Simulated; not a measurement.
# Zr3TiC4: a closer look at a trial structure, part 2 of 3

This session takes a relaxed cell of Zr3TiC4 and sets out to compute bands, density of states and charges, tighten the relaxation and test it by its phonons.

DFT PBE, scalar-relativistic, plane waves, PAW. The steps go on from the part before.

## 4. A stricter relaxation, on the response runs' mesh and smearing

input.yaml reads:

```yaml
crystal:
  lattice:
    - [3.2688527663, -4.6215225, 0.0]
    - [3.2688527663, 4.6215225, 0.0]
    - [0.0, 0.0, 3.2755686117]
  atoms:
    - { symbol: Zr, position: [0.0, 0.0, 0.0] }
    - { symbol: Zr, position: [0.0, 0.5, 0.5] }
    - { symbol: Zr, position: [0.5, 0.0, 0.5] }
    - { symbol: Ti, position: [0.5, 0.5, 0.0] }
    - { symbol: C, position: [0.2548179215, 0.7451820785, 0.0] }
    - { symbol: C, position: [0.7451820785, 0.2548179215, 0.0] }
    - { symbol: C, position: [0.2596579751, 0.2596579751, 0.5] }
    - { symbol: C, position: [0.7403420249, 0.7403420249, 0.5] }
basis:
  ecutwfc: 420
kpoints:
  mp_grid: { grid: [8, 8, 12] }
hamiltonian:
  xc: pbe
scf:
  occupations: { method: fermi_dirac, width: 0.15 }
output:
  forces: true
  stress: true
  eigenvalues: true
relax:
  adjacent_minimum: "off"
  f_tol: 0.001
  max_steps: 60
  cell: { stress_tol: 0.01 }
```

On the command line:

```sh
$ dft run input.yaml --threads 1 --pin off --max-ram 2560MiB --backend cpu --events-out ev --progress --plain --runs-dir out
```

What it wrote:

```text
Warning: RAYON_NUM_THREADS=1 ignored (pool sized by the plan → 1); use --threads N
band count auto-derived: 41 (N_el = 64.0; filled up to band 32; 40 by the electrons, moments and atoms)
Engine: dft, aarch64-unknown-linux-gnu
Pseudopotentials: kind: paw
Pseudopotential: Zr, paw, valence charge 12, recommended cutoff 420 eV (normal), Zr.paw
Pseudopotential: Ti, paw, valence charge 12, recommended cutoff 420 eV (normal), Ti.paw
Pseudopotential: C, paw, valence charge 4, recommended cutoff 420 eV (normal), C.paw
Functional definition: PBE
  parameter kappa = 0.804
  parameter beta = 0.06672455060314922
  exchange = pbe_x(kappa = kappa, mu = beta*pi^2/3)
  correlation = pbe_c(beta = beta)
Crystal: 8 atoms, lattice volume = 98.969 Å³
Basis set: ecut = 420 eV, 1951 PW (Γ), exchange–correlation on 80×80×48 points (8 copies of the dense FFT grid, shifted against one another)
Bands: 41, of which v1, the nominal top of the filled ones, is band 32 counted from 1 (31 counted from 0)
Symmetry: 8 space group operations
Space group: Cmmm (ITA 65), of the structure as read, at distance tolerance 4.6e-5 Å
k-points: 147 of 768
Non-local potential: Zr, projectors of the file, l = 0: 3, l = 1: 2, l = 2: 2, l = 3: 2
Non-local potential: Ti, projectors of the file, l = 0: 3, l = 1: 2, l = 2: 3, l = 3: 1
Non-local potential: C, projectors of the file, l = 0: 2, l = 1: 2, l = 2: 1
PAW form: soft (Blöchl's): semilocal exchange-correlation on the pseudo side does not see the compensation charge
PAW one-centre angular grid: Zr, 590 points (default); XC on 64 Gauss nodes
PAW one-centre angular grid: Ti, 590 points (default); XC on 64 Gauss nodes
PAW one-centre angular grid: C, 110 points (default); XC on 64 Gauss nodes
Initial density: superposition of atomic densities (neutral atoms: chi_scale 0, normalization atom), corrected by the library's trained network
Initial wavefunctions: pseudopotential atomic-orbital guess
Functional: x = pbe(κ = 0.804, μ = 0.2195149727645171), c = pbe(β = 0.06672455060314922)
SCF iter   1: F=—  HF=-16061.400723 eV  |F-HF|=—  |Δ(HF+E_count)|=         —  Δρ=3.55e-3  dr2=1.91e-2  ethr=1.77e-3  ⟨swp⟩=4.1  Hψ=22385  notcnv=0
preconditioner: auto → Kerker (q_TF=auto, 2.537 Å⁻¹)  [metal: Δε(μ)=0.015 eV  Ē_g=6.962 eV  σ=0.150 eV  W_gap=0.03  n_scr=30 (ndim 8)  ℏωp=21.1 eV  f_vac=0.000  D(μ)=1.32/eV (n_scr^D=6)]
SCF iter   2: F=—  HF=-16061.397872 eV  |F-HF|=—  |Δ(HF+E_count)|=   2.85e-3  Δρ=1.84e-3  dr2=5.38e-3  ethr=2.99e-5  ⟨swp⟩=1.0  Hψ=7210  notcnv=0
SCF iter   3: F=—  HF=-16061.397078 eV  |F-HF|=—  |Δ(HF+E_count)|=   7.94e-4  Δρ=2.76e-4  dr2=1.01e-4  ethr=8.40e-6  ⟨swp⟩=2.1  Hψ=7173  notcnv=0
SCF iter   4: F=—  HF=-16061.397066 eV  |F-HF|=—  |Δ(HF+E_count)|=   1.20e-5  Δρ=6.46e-5  dr2=4.48e-6  ethr=1.58e-7  ⟨swp⟩=2.1  Hψ=9954  notcnv=0
SCF iter   5: F=—  HF=-16061.397038 eV  |F-HF|=—  |Δ(HF+E_count)|=   2.84e-5  Δρ=1.81e-5  dr2=4.93e-7  ethr=7.00e-9  ⟨swp⟩=2.4  Hψ=9925  notcnv=0
SCF iter   6: F=-16061.397038 eV  HF=-16061.397038 eV  |F-HF|=7.23e-9  |Δ(HF+E_count)|=   1.69e-8  Δρ=3.78e-6  dr2=1.82e-8  ethr=1.56e-10  ⟨swp⟩=5.1  Hψ=21687  notcnv=0
SCF 1 converged in 6 iterations: F = -16061.397038 eV  dr2 = 1.82e-8
relax step   1: F+E_penalty+E_count = -16061.39703783 eV  Δ(F+E_penalty+E_count) = +0.000e0 eV  max|allowed force component| = 7.553e-3 eV/Å  Δτ_max = 0.0000 Å  P = +0.040 GPa  Ω = 98.969 Å³  (6 SCF iters, dr2 threshold 1.00e-7 eV, accepted)
Crystal: 8 atoms, lattice volume = 98.998 Å³
Initial density: handed on by an earlier stage of this run
Initial wavefunctions: those handed on with the density
iter 1 solved again at ethr=1.65e-8 eV; its pass at ethr=3.10e-3 eV (dr2=1.06e-5 eV) is discarded
SCF iter   1: F=—  HF=-16061.397037 eV  |F-HF|=—  |Δ(HF+E_count)|=         —  Δρ=8.91e-5  dr2=1.04e-5  ethr=1.65e-8  ⟨swp⟩=2.0  Hψ=27208  notcnv=0
preconditioner: auto → Kerker (q_TF=auto, 2.537 Å⁻¹)  [metal: Δε(μ)=0.017 eV  Ē_g=6.979 eV  σ=0.150 eV  W_gap=0.03  n_scr=30 (ndim 8)  ℏωp=21.1 eV  f_vac=0.000  D(μ)=1.31/eV (n_scr^D=6)]
SCF iter   2: F=—  HF=-16061.397006 eV  |F-HF|=—  |Δ(HF+E_count)|=   3.03e-5  Δρ=4.60e-5  dr2=3.00e-6  ethr=1.62e-8  ⟨swp⟩=1.0  Hψ=6031  notcnv=0
SCF iter   3: F=—  HF=-16061.397006 eV  |F-HF|=—  |Δ(HF+E_count)|=   8.41e-7  Δρ=8.10e-6  dr2=8.88e-8  ethr=4.69e-9  ⟨swp⟩=2.0  Hψ=8025  notcnv=0
iter 4 did not close the SCF: its close was put off for the readings that it lacked (scf_convergence_deferred on its scf_iter line)
SCF iter   4: F=-16061.397006 eV  HF=-16061.397006 eV  |F-HF|=7.57e-10  |Δ(HF+E_count)|=   2.18e-8  Δρ=2.04e-6  dr2=3.13e-9  ethr=1.39e-10  ⟨swp⟩=2.0  Hψ=8099  notcnv=0
iter 5 did not close the SCF: its close was put off for the readings that it lacked (scf_convergence_deferred on its scf_iter line)
SCF iter   5: F=-16061.397006 eV  HF=-16061.397006 eV  |F-HF|=2.00e-11  |Δ(HF+E_count)|=  1.73e-10  Δρ=3.00e-7  dr2=8.45e-11  ethr=4.89e-12  ⟨swp⟩=2.7  Hψ=9717  notcnv=0
SCF iter   6: F=-16061.397006 eV  HF=-16061.397006 eV  |F-HF|=3.64e-12  |Δ(HF+E_count)|=  3.64e-12  Δρ=7.16e-8  dr2=5.87e-12  ethr=1.00e-12  ⟨swp⟩=1.8  Hψ=14207  notcnv=0
SCF 2 converged in 6 iterations: F = -16061.397006 eV  dr2 = 5.87e-12
relax step   2: F+E_penalty+E_count = -16061.39700563 eV  Δ(F+E_penalty+E_count) = +3.220e-5 eV  max|allowed force component| = 1.717e-3 eV/Å  Δτ_max = 0.0006 Å  P = -0.029 GPa  Ω = 98.998 Å³  energy of the carried Pulay correction = -3.765e-5 eV  (6 SCF iters, dr2 threshold 1.34e-8 eV, accepted)
Crystal: 8 atoms, lattice volume = 98.990 Å³
iter 1 solved again at ethr=8.97e-10 eV; its pass at ethr=3.10e-3 eV (dr2=5.74e-7 eV) is discarded
SCF iter   1: F=—  HF=-16061.397049 eV  |F-HF|=—  |Δ(HF+E_count)|=         —  Δρ=2.45e-5  dr2=5.57e-7  ethr=8.97e-10  ⟨swp⟩=2.9  Hψ=28452  notcnv=0
preconditioner: auto → Kerker (q_TF=auto, 2.537 Å⁻¹)  [metal: Δε(μ)=0.019 eV  Ē_g=6.980 eV  σ=0.150 eV  W_gap=0.03  n_scr=30 (ndim 8)  ℏωp=21.1 eV  f_vac=0.000  D(μ)=1.31/eV (n_scr^D=6)]
SCF iter   2: F=—  HF=-16061.397020 eV  |F-HF|=—  |Δ(HF+E_count)|=   2.86e-5  Δρ=1.29e-5  dr2=1.51e-7  ethr=8.70e-10  ⟨swp⟩=1.3  Hψ=6438  notcnv=0
iter 3 did not close the SCF: its close was put off for the readings that it lacked (scf_convergence_deferred on its scf_iter line)
SCF iter   3: F=-16061.397020 eV  HF=-16061.397020 eV  |F-HF|=1.65e-9  |Δ(HF+E_count)|=   2.58e-8  Δρ=1.67e-6  dr2=3.27e-9  ethr=2.35e-10  ⟨swp⟩=2.3  Hψ=7770  notcnv=0
iter 4 did not close the SCF: its close was put off for the readings that it lacked (scf_convergence_deferred on its scf_iter line)
SCF iter   4: F=-16061.397020 eV  HF=-16061.397020 eV  |F-HF|=4.37e-11  |Δ(HF+E_count)|=  5.53e-10  Δρ=3.93e-7  dr2=1.42e-10  ethr=5.11e-12  ⟨swp⟩=2.0  Hψ=7864  notcnv=0
iter 5 did not close the SCF: its close was put off for the readings that it lacked (scf_convergence_deferred on its scf_iter line)
SCF iter   5: F=-16061.397020 eV  HF=-16061.397020 eV  |F-HF|=0.00e0  |Δ(HF+E_count)|=  1.09e-11  Δρ=7.82e-8  dr2=7.48e-12  ethr=1.00e-12  ⟨swp⟩=1.0  Hψ=6028  notcnv=0
SCF iter   6: F=-16061.397020 eV  HF=-16061.397020 eV  |F-HF|=1.82e-12  |Δ(HF+E_count)|=  1.82e-12  Δρ=2.06e-8  dr2=5.97e-13  ethr=1.00e-12  ⟨swp⟩=1.4  Hψ=12787  notcnv=0
SCF 3 converged in 6 iterations: F = -16061.397020 eV  dr2 = 5.97e-13
relax step   3: F+E_penalty+E_count = -16061.39702036 eV  Δ(F+E_penalty+E_count) = -1.473e-5 eV  max|allowed force component| = 1.037e-3 eV/Å  Δτ_max = 0.0000 Å  P = -0.011 GPa  Ω = 98.990 Å³  energy of the carried Pulay correction = -2.819e-5 eV  (6 SCF iters, dr2 threshold 1.15e-8 eV, accepted)
Crystal: 8 atoms, lattice volume = 98.986 Å³
iter 1 solved again at ethr=1.36e-9 eV; its pass at ethr=3.10e-3 eV (dr2=8.69e-7 eV) is discarded
SCF iter   1: F=—  HF=-16061.397055 eV  |F-HF|=—  |Δ(HF+E_count)|=         —  Δρ=2.22e-5  dr2=8.84e-7  ethr=1.36e-9  ⟨swp⟩=2.0  Hψ=23804  notcnv=0
SCF iter   2: F=—  HF=-16061.397026 eV  |F-HF|=—  |Δ(HF+E_count)|=   2.87e-5  Δρ=1.22e-5  dr2=3.05e-7  ethr=1.36e-9  ⟨swp⟩=1.0  Hψ=6028  notcnv=0
SCF iter   3: F=—  HF=-16061.397026 eV  |F-HF|=—  |Δ(HF+E_count)|=   6.70e-8  Δρ=1.72e-6  dr2=4.15e-9  ethr=4.76e-10  ⟨swp⟩=2.0  Hψ=7791  notcnv=0
iter 4 did not close the SCF: its close was put off for the readings that it lacked (scf_convergence_deferred on its scf_iter line)
SCF iter   4: F=-16061.397026 eV  HF=-16061.397026 eV  |F-HF|=4.55e-11  |Δ(HF+E_count)|=  8.62e-10  Δρ=3.83e-7  dr2=1.43e-10  ethr=6.49e-12  ⟨swp⟩=2.0  Hψ=7888  notcnv=0
iter 5 did not close the SCF: its close was put off for the readings that it lacked (scf_convergence_deferred on its scf_iter line)
SCF iter   5: F=-16061.397026 eV  HF=-16061.397026 eV  |F-HF|=1.82e-12  |Δ(HF+E_count)|=  2.00e-11  Δρ=7.93e-8  dr2=6.97e-12  ethr=1.00e-12  ⟨swp⟩=1.0  Hψ=6027  notcnv=0
SCF iter   6: F=-16061.397026 eV  HF=-16061.397026 eV  |F-HF|=0.00e0  |Δ(HF+E_count)|=    0.00e0  Δρ=2.35e-8  dr2=7.43e-13  ethr=1.00e-12  ⟨swp⟩=2.0  Hψ=16321  notcnv=0
SCF 4 converged in 6 iterations: F = -16061.397026 eV  dr2 = 7.43e-13
relax step   4: F+E_penalty+E_count = -16061.39702597 eV  Δ(F+E_penalty+E_count) = -5.610e-6 eV  max|allowed force component| = 2.224e-3 eV/Å  Δτ_max = 0.0002 Å  P = -0.000 GPa  Ω = 98.986 Å³  energy of the carried Pulay correction = -2.266e-5 eV  (6 SCF iters, dr2 threshold 7.53e-10 eV, accepted)
Crystal: 8 atoms, lattice volume = 98.984 Å³
iter 1 solved again at ethr=4.03e-10 eV; its pass at ethr=3.10e-3 eV (dr2=2.58e-7 eV) is discarded
SCF iter   1: F=—  HF=-16061.397057 eV  |F-HF|=—  |Δ(HF+E_count)|=         —  Δρ=1.09e-5  dr2=2.60e-7  ethr=4.03e-10  ⟨swp⟩=2.0  Hψ=23329  notcnv=0
preconditioner: auto → Kerker (q_TF=auto, 2.537 Å⁻¹)  [metal: Δε(μ)=0.018 eV  Ē_g=6.980 eV  σ=0.150 eV  W_gap=0.03  n_scr=30 (ndim 8)  ℏωp=21.1 eV  f_vac=0.000  D(μ)=1.31/eV (n_scr^D=6)]
SCF iter   2: F=—  HF=-16061.397029 eV  |F-HF|=—  |Δ(HF+E_count)|=   2.85e-5  Δρ=6.09e-6  dr2=9.54e-8  ethr=4.03e-10  ⟨swp⟩=1.7  Hψ=7862  notcnv=0
SCF iter   3: F=—  HF=-16061.397029 eV  |F-HF|=—  |Δ(HF+E_count)|=   1.86e-8  Δρ=8.71e-7  dr2=1.11e-9  ethr=1.49e-10  ⟨swp⟩=2.0  Hψ=7907  notcnv=0
iter 4 did not close the SCF: its close was put off for the readings that it lacked (scf_convergence_deferred on its scf_iter line)
SCF iter   4: F=-16061.397029 eV  HF=-16061.397029 eV  |F-HF|=2.73e-11  |Δ(HF+E_count)|=  1.64e-10  Δρ=2.04e-7  dr2=5.85e-11  ethr=1.73e-12  ⟨swp⟩=2.0  Hψ=7959  notcnv=0
iter 5 did not close the SCF: its close was put off for the readings that it lacked (scf_convergence_deferred on its scf_iter line)
SCF iter   5: F=-16061.397029 eV  HF=-16061.397029 eV  |F-HF|=1.82e-12  |Δ(HF+E_count)|=  1.46e-11  Δρ=4.65e-8  dr2=3.16e-12  ethr=1.00e-12  ⟨swp⟩=1.0  Hψ=6027  notcnv=0
iter 6 did not close the SCF: its close was put off for the readings that it lacked (scf_convergence_deferred on its scf_iter line)
SCF iter   6: F=-16061.397029 eV  HF=-16061.397029 eV  |F-HF|=0.00e0  |Δ(HF+E_count)|=  1.82e-12  Δρ=1.33e-8  dr2=2.06e-13  ethr=1.00e-12  ⟨swp⟩=1.0  Hψ=6027  notcnv=0
iter 7 did not close the SCF: its close was put off for the readings that it lacked (scf_convergence_deferred on its scf_iter line)
SCF iter   7: F=-16061.397029 eV  HF=-16061.397029 eV  |F-HF|=3.64e-12  |Δ(HF+E_count)|=  3.64e-12  Δρ=3.80e-9  dr2=1.44e-14  ethr=1.00e-12  ⟨swp⟩=1.0  Hψ=6027  notcnv=0
SCF iter   8: F=-16061.397029 eV  HF=-16061.397029 eV  |F-HF|=3.64e-12  |Δ(HF+E_count)|=  3.64e-12  Δρ=1.54e-9  dr2=3.01e-15  ethr=1.00e-12  ⟨swp⟩=1.3  Hψ=12695  notcnv=0
SCF 5 converged in 8 iterations: F = -16061.397029 eV  dr2 = 3.01e-15
relax step   5: F+E_penalty+E_count = -16061.39702877 eV  Δ(F+E_penalty+E_count) = -2.801e-6 eV  max|allowed force component| = 1.455e-4 eV/Å  Δτ_max = 0.0002 Å  P = +0.003 GPa  Ω = 98.984 Å³  energy of the carried Pulay correction = -2.019e-5 eV  (8 SCF iters, dr2 threshold 3.09e-10 eV, accepted)
Initial wavefunctions: pseudopotential atomic-orbital guess (no wavefunctions were taken with the density)
iter 1 solved again at ethr=1.36e-8 eV; its pass at ethr=3.10e-3 eV (dr2=8.73e-6 eV) is discarded
SCF iter   1: F=—  HF=-16061.397074 eV  |F-HF|=—  |Δ(HF+E_count)|=         —  Δρ=1.20e-5  dr2=3.17e-9  ethr=1.36e-8  ⟨swp⟩=3.4  Hψ=39317  notcnv=0
SCF iter   2: F=—  HF=-16061.397045 eV  |F-HF|=—  |Δ(HF+E_count)|=   2.87e-5  Δρ=6.07e-6  dr2=7.80e-10  ethr=4.96e-12  ⟨swp⟩=3.0  Hψ=12073  notcnv=0
SCF iter   3: F=—  HF=-16061.397045 eV  |F-HF|=—  |Δ(HF+E_count)|=   1.27e-7  Δρ=5.43e-7  dr2=2.46e-11  ethr=1.22e-12  ⟨swp⟩=1.0  Hψ=6028  notcnv=0
iter 4 did not close the SCF: its close was put off for the readings that it lacked (scf_convergence_deferred on its scf_iter line)
SCF iter   4: F=-16061.397045 eV  HF=-16061.397045 eV  |F-HF|=1.82e-12  |Δ(HF+E_count)|=  9.39e-10  Δρ=7.21e-8  dr2=1.28e-12  ethr=1.00e-12  ⟨swp⟩=1.0  Hψ=6027  notcnv=0
iter 5 did not close the SCF: its close was put off for the readings that it lacked (scf_convergence_deferred on its scf_iter line)
SCF iter   5: F=-16061.397045 eV  HF=-16061.397045 eV  |F-HF|=0.00e0  |Δ(HF+E_count)|=  1.82e-12  Δρ=4.34e-8  dr2=1.04e-12  ethr=1.00e-12  ⟨swp⟩=1.0  Hψ=6027  notcnv=0
iter 6 did not close the SCF: its close was put off for the readings that it lacked (scf_convergence_deferred on its scf_iter line)
SCF iter   6: F=-16061.397045 eV  HF=-16061.397045 eV  |F-HF|=3.64e-12  |Δ(HF+E_count)|=  3.64e-12  Δρ=1.65e-8  dr2=6.73e-14  ethr=1.00e-12  ⟨swp⟩=1.0  Hψ=6027  notcnv=0
iter 7 did not close the SCF: its close was put off for the readings that it lacked (scf_convergence_deferred on its scf_iter line)
SCF iter   7: F=-16061.397045 eV  HF=-16061.397045 eV  |F-HF|=1.82e-12  |Δ(HF+E_count)|=  1.82e-12  Δρ=5.49e-9  dr2=1.90e-14  ethr=1.00e-12  ⟨swp⟩=1.0  Hψ=6027  notcnv=0
SCF iter   8: F=-16061.397045 eV  HF=-16061.397045 eV  |F-HF|=0.00e0  |Δ(HF+E_count)|=  1.82e-12  Δρ=1.71e-9  dr2=1.13e-15  ethr=1.00e-12  ⟨swp⟩=2.1  Hψ=17137  notcnv=0
SCF 6 converged in 8 iterations: F = -16061.397045 eV  dr2 = 1.13e-15
relax step   6: F+E_penalty+E_count = -16061.39704544 eV  Δ(F+E_penalty+E_count) = -1.668e-5 eV  max|allowed force component| = 1.456e-4 eV/Å  Δτ_max = 0.0000 Å  P = +0.003 GPa  Ω = 98.984 Å³  stress off target by 4.14e-3 GPa  SCF on the basis re-selected at this cell (its energy is not comparable with the rows above)  (8 SCF iters)
basis re-selected at this cell: Δ(F+E_penalty+E_count) = -1.668e-5 eV, ΔP = +0.000 GPa vs the last step (what re-selecting the basis moved, of the pressure what is left beyond the Pulay correction that the steps carried, after the strain that the cell walked since its last selection, with what the two solves' SCF thresholds leave and, on support functions, any second-order correction that the steps lacked; it is no measure of the basis error at this ecutwfc). This SCF's stress stands 4.14e-3 GPa from its target on what of the cell is left free (relax.cell.stress_tol is 1.00e-2 GPa) and its largest allowed force component is 1.46e-4 eV/Å (relax.f_tol is 1.00e-3 eV/Å): within both
SCF converged after 8 iterations
Free energy (F): -16061.397045 eV
Harris-Foulkes:  -16061.397045 eV  (|F-HF|=0.00e0)
Internal energy: -16061.296049 eV  (E = F + TS)
E sigma→0 (E₀):  -16061.346547 eV
Entropy (-TS):   -0.100997 eV (-12.625 meV/atom)
Fermi energy:    14.689561 eV
--- Per-component energies (eV) ---
  E_band       = -265.614687
  E_kinetic    = 1628.260805
  E_local      = -2604.919091  (includes V_loc(G=0)·N_el)
  E_nonlocal   = 345.379312
  E_hartree    = 869.123629
  E_xc         = -781.208881
  E_vxc        = -941.733966  (∫ρ·V_xc dr)
  E_paw        = -10300.873777  (= ΣΔE_a)
  E_vpaw       = -430.849209  (= ΣTr[D̂ρ^β])
  E_aug_tail   = 0.000204  (compensation charges beyond the density's cutoff)
  E_ewald      = -5217.058250
  E_smearing   = -0.100997  (= −TS)
  E_closure    = -0.000000  (closes the sum)
  Σ components = -16061.397045   (vs F -16061.397045, Δ=0.00e0)
--- Forces (eV/Å), atoms counted from 1 ---
  atom   1  Zr     0.00000000    -0.00000000     0.00000000
  atom   2  Zr    -0.00000000     0.00000000     0.00000000
  atom   3  Zr    -0.00000000     0.00000000     0.00000000
  atom   4  Ti    -0.00000000     0.00000000     0.00000000
  atom   5  C      0.00000000     0.00004535    -0.00000000
  atom   6  C      0.00000000    -0.00004535     0.00000000
  atom   7  C     -0.00014556    -0.00000000    -0.00000000
  atom   8  C      0.00014556     0.00000000     0.00000000
  max |Σ_I F_I| component: 2.71e-20 eV/Å
--- Stress (GPa, compression-positive) ---
        0.003789       0.000000       0.000000
        0.000000       0.001914      -0.000000
        0.000000      -0.000000       0.004138
  P = ⅓ Tr σ = 0.0033 GPa (0.033 kbar)
--- Band table (eV; the first three rows and the last of 147) ---
  k-point 0: bands = ["-42.1452", "-33.4053", "-33.1775", "-33.1510", "-18.4037", "-18.3828", "-18.3274", "-11.9695", "-11.7820", "-11.5101", "-11.3363", "-11.1773", "-11.0834", "-11.0528", "-11.0505", "-11.0369", "3.1757", "4.5619", "6.2635", "6.3968", "9.1858", "9.4423", "11.6673", "11.6745", "11.8939", "11.9305", "12.3507", "12.9825", "14.6726", "14.7209", "15.5845", "15.6107", "15.6259", "15.7487", "15.7725", "15.7743", "16.8761", "16.9860", "17.8353", "18.1658", "18.2841"]
  k-point 1: bands = ["-42.1445", "-33.4017", "-33.1757", "-33.1483", "-18.4022", "-18.3817", "-18.3360", "-11.9519", "-11.7677", "-11.5054", "-11.3686", "-11.1775", "-11.0944", "-11.0936", "-11.0722", "-11.0520", "3.2796", "4.6398", "6.2056", "6.2806", "9.3044", "9.5832", "11.7389", "11.7647", "11.9007", "11.9857", "12.3281", "12.7883", "14.4086", "14.8058", "14.8788", "15.0021", "15.0536", "15.6643", "16.1558", "16.2896", "17.2864", "17.5966", "17.7627", "18.1006", "18.3648"]
  k-point 2: bands = ["-42.1427", "-33.3916", "-33.1710", "-33.1409", "-18.3983", "-18.3788", "-18.3597", "-11.9011", "-11.7266", "-11.4928", "-11.4552", "-11.2069", "-11.1817", "-11.1674", "-11.1241", "-11.0545", "3.5757", "4.8580", "5.9857", "6.0514", "9.6426", "9.9764", "11.9080", "11.9434", "11.9725", "12.0900", "12.2755", "12.3112", "13.7729", "13.7961", "14.0871", "14.3183", "15.3143", "15.8200", "16.6096", "16.7919", "17.6311", "17.7067", "17.9200", "18.1742", "18.6214"]
  k-point 146: bands = ["-42.1351", "-33.3493", "-33.1520", "-33.1104", "-18.4583", "-18.3827", "-18.3687", "-11.9860", "-11.8761", "-11.6916", "-11.4980", "-11.3181", "-11.2800", "-11.2589", "-11.1723", "-11.0339", "4.4463", "4.6772", "6.2082", "6.3991", "9.1776", "9.4347", "11.6645", "11.7003", "11.9201", "11.9392", "12.2958", "12.3326", "12.9810", "13.0010", "14.4670", "14.7469", "14.7489", "14.9504", "17.2798", "17.6402", "17.9935", "17.9993", "18.3686", "19.4900", "19.7046"]
--- Relaxed structure (5 steps of the walk, 5 accepted, 1 SCFs on fresh bases) ---
  F+E_penalty+E_count = -16061.39704544 eV   max|allowed force component| = 1.456e-4 eV/Å   (the final SCF, on the basis selected at the relaxed cell)
  cell:  # Å, volume = 98.9842 Å³
    - [3.2690515162385023, -4.6220893357723645, -1.2396104735764925e-33]
    - [3.2690515162385023, 4.6220893357723645, 1.0694807685214368e-33]
    - [-8.523961793894019e-35, 8.183003322138258e-34, 3.2754874203208195]
  atoms:
    - { symbol: Zr, position: [-1.753812123165967e-22, -8.374117948604302e-23, 0.0] }
    - { symbol: Zr, position: [5.077898599794386e-35, 0.49999999999999994, 0.5] }
    - { symbol: Zr, position: [0.49999999999999994, -3.7741623705620585e-35, 0.5] }
    - { symbol: Ti, position: [0.49999999999999994, 0.49999999999999994, -2.1382117680737565e-50] }
    - { symbol: C, position: [0.25489650872625963, 0.7451034912737402, -2.1382117680737565e-50] }
    - { symbol: C, position: [0.7451034912737402, 0.25489650872625963, 0.0] }
    - { symbol: C, position: [0.2595862030300852, 0.2595862030300852, 0.5] }
    - { symbol: C, position: [0.7404137969699147, 0.7404137969699147, 0.5] }
```

It took 2.8 min on 1 thread of Arm Neoverse V2, shared host; peak memory 0.7 GiB.

Step by step:

| step | energy from step 1 (eV/cell) | largest force component (eV/Å) | pressure (GPa) | volume (Å³) |
| --- | --- | --- | --- | --- |
| 1 | 0.0000 | 0.0076 | 0.04 | 98.97 |
| 2 | 0.0000 | 0.0017 | -0.03 | 99.00 |
| 3 | 0.0000 | 0.0010 | -0.01 | 98.99 |
| 4 | 0.0000 | 0.0022 | 0.00 | 98.99 |
| 5 | 0.0000 | 0.0001 | 0.00 | 98.98 |
| 6 | 0.0000 | 0.0001 | 0.00 | 98.98 |

Step 1 is the start. Step 6 repeats the geometry before it on a plane-wave basis chosen anew for that cell, so its energy need not be comparable with the rows above.

Lengths and angles in the start's conventional setting:

|  | before | after | change |
| --- | --- | --- | --- |
| a (Å) | 6.538 | 6.538 | 0.0 % |
| b (Å) | 9.243 | 9.244 | 0.0 % |
| c (Å) | 3.276 | 3.275 | 0.0 % |
| volume (Å³/atom) | 12.37 | 12.37 | 0.0 % |
| shortest distance (Å) | 2.266 | 2.266 | 0.0 % |
| space group (0.01 Å) | Cmmm | Cmmm | same |

Forces and stress were held to the start's 8 operations: a distortion of lower symmetry was not tested.

(Continued in part 3 of 3.)
